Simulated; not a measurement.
InPt:

```
CELL_PARAMETERS angstrom
1.58244 0.91362 4.32863
-1.58244 0.91362 4.32863
0.00000 -1.82725 4.32863
ATOMIC_POSITIONS crystal
Pt 0.00000 0.00000 0.00000
In 0.50000 0.50000 0.50000
```

The cell comes from a database or a generator and needn't be the stable form of this composition.

```yaml
Program: an electronic-structure code
Task: relaxation of cell and atoms
Functional: B3LYP
Potentials_or_basis: built-in PAW
Cutoff: "420 eV (not typed: the program's choice for these potentials)"
k_mesh: 5 × 5 × 5
Occupations: fermi-dirac, width 0.05 eV
Spin: no spin polarisation
```

At the start: volume 18.77 Å³/atom.

Task: Where does the relaxation end?

Result: It ends after 11 steps and the volume is 21.09 Å³/atom (+12.4 %); space group R-3m (No. 166, to 0.05 Å).

The path:
| step | energy change (eV) | largest force (eV/Å) | volume (Å³) |
| --- | --- | --- | --- |
| 1 | 0.0000 | 0.0000 | 37.55 |
| 2 | -0.0206 | 0.0000 | 40.61 |
| 3 | -0.0861 | 0.0000 | 41.47 |
| 4 | -0.1202 | 0.0000 | 40.56 |
| 5 | -0.1532 | 0.0000 | 40.85 |
| 6 | -0.1655 | 0.0000 | 41.43 |
| 7 | -0.1656 | 0.0000 | 41.53 |
| 8 | -0.1906 | 0.0000 | 41.53 |
| 9 | -0.1974 | 0.0000 | 41.99 |
| 10 | -0.1980 | 0.0000 | 42.19 |
| 11 | -0.1982 | 0.0000 | 42.19 |

Final structure:
```cif
data_structure
_symmetry_space_group_name_H-M 'P 1'
_symmetry_Int_Tables_number 1
_cell_length_a 4.1261
_cell_length_b 4.1261
_cell_length_c 4.1261
_cell_angle_alpha 53.560
_cell_angle_beta 53.560
_cell_angle_gamma 53.560
_cell_volume 42.19
loop_
_atom_site_label
_atom_site_type_symbol
_atom_site_fract_x
_atom_site_fract_y
_atom_site_fract_z
_atom_site_occupancy
Pt1 Pt 0.00000 0.00000 0.00000 1
In1 In 0.50000 0.50000 0.50000 1
```

Caveat: the k mesh is coarse (spacing up to 0.47 Å⁻¹), so the values aren't converged, least of all with exact exchange; the plane-wave basis is chosen anew once the cell has moved, so the energies of steps on either side of that aren't comparable; the PAW data sets come from PBE, with cores solved anew for the run's functional, which leaves a small shift of forces and pressure.

The B3LYP cell relaxation behind this (2 atoms in its input) took 1.8 min on one NVIDIA H100 GPU, with 2 threads of AMD EPYC 7R13 (Zen 3). The host was shared, so the time is rough. The program was a development build.
